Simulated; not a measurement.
# Sn in [Kr] 4d10 5s2 5p2: an all-electron calculation

What are the levels of neutral tin, how large are its shells, and how does its energy divide?

Program: a radial shooting solver on a logarithmic mesh, Libxc functionals. Level of theory: scalar-relativistic Kohn-Sham, LDA (Slater exchange, Perdew-Wang correlation), spin-polarised, spherical densities, point nucleus; open shells are filled with parallel spins first. These are calculated values, not measurements, unless marked.

### 1 What is computed

* element: tin (Z = 50)
* charge: 0
* electrons: 50
* configuration: [Kr] 4d10 5s2 5p2

The outer shells:

Sn
```
[Kr] core
4d [↑↓][↑↓][↑↓][↑↓][↑↓]
5s [↑↓]
5p [↑ ][↑ ][  ]
```

### 2 The calculation

Input:

```text
Z 50
configuration [Kr] 4d10 5s2 5p2 6s0 4f0
relativity scalar-relativistic
functional lda,pw
spin polarised
nucleus point
c 137.035999084
```

Launch:

```bash
$ python run_ks.py task.json out
```

This one command runs every case of the session in turn.

Q: Predict the outcome of this run.

The runs gave:

| quantity | value |
| --- | --- |
| total energy | -6171.88575 hartree |
| exchange-correlation share of it | 2.58 % |
| −T/E | 1.0438 |
| highest occupied level | 5p up, -4.237 eV |
| most extended occupied level | 5p up, <r> = 3.18 bohr |
| radius at density 0.001 e/bohr³ | 4.71 bohr |
| maxima of the radial density | 4 |
| ionisation energy, NIST | 7.344 (exp.) eV |

5 principal shells are occupied and 4 maxima appear in the radial density; where shells overlap, one shows as a shoulder or not at all. Relativity lifts −T/E to 1.044. Minus the highest eigenvalue, 4.237 eV, is 58 % of the tabulated ionisation energy (7.344 eV); the potential of a semilocal functional falls off too fast, so its top eigenvalue is too shallow. Open shells are spherical and high-spin; term and fine-structure splittings are not resolved. Spin-orbit splitting is averaged out at the scalar-relativistic level.

**Sources of the measured values.**

From NIST: ionisation energy of Sn 7.34392 eV.

Cost: the run behind this took 0.3 s of wall time on one thread (processor not recorded).
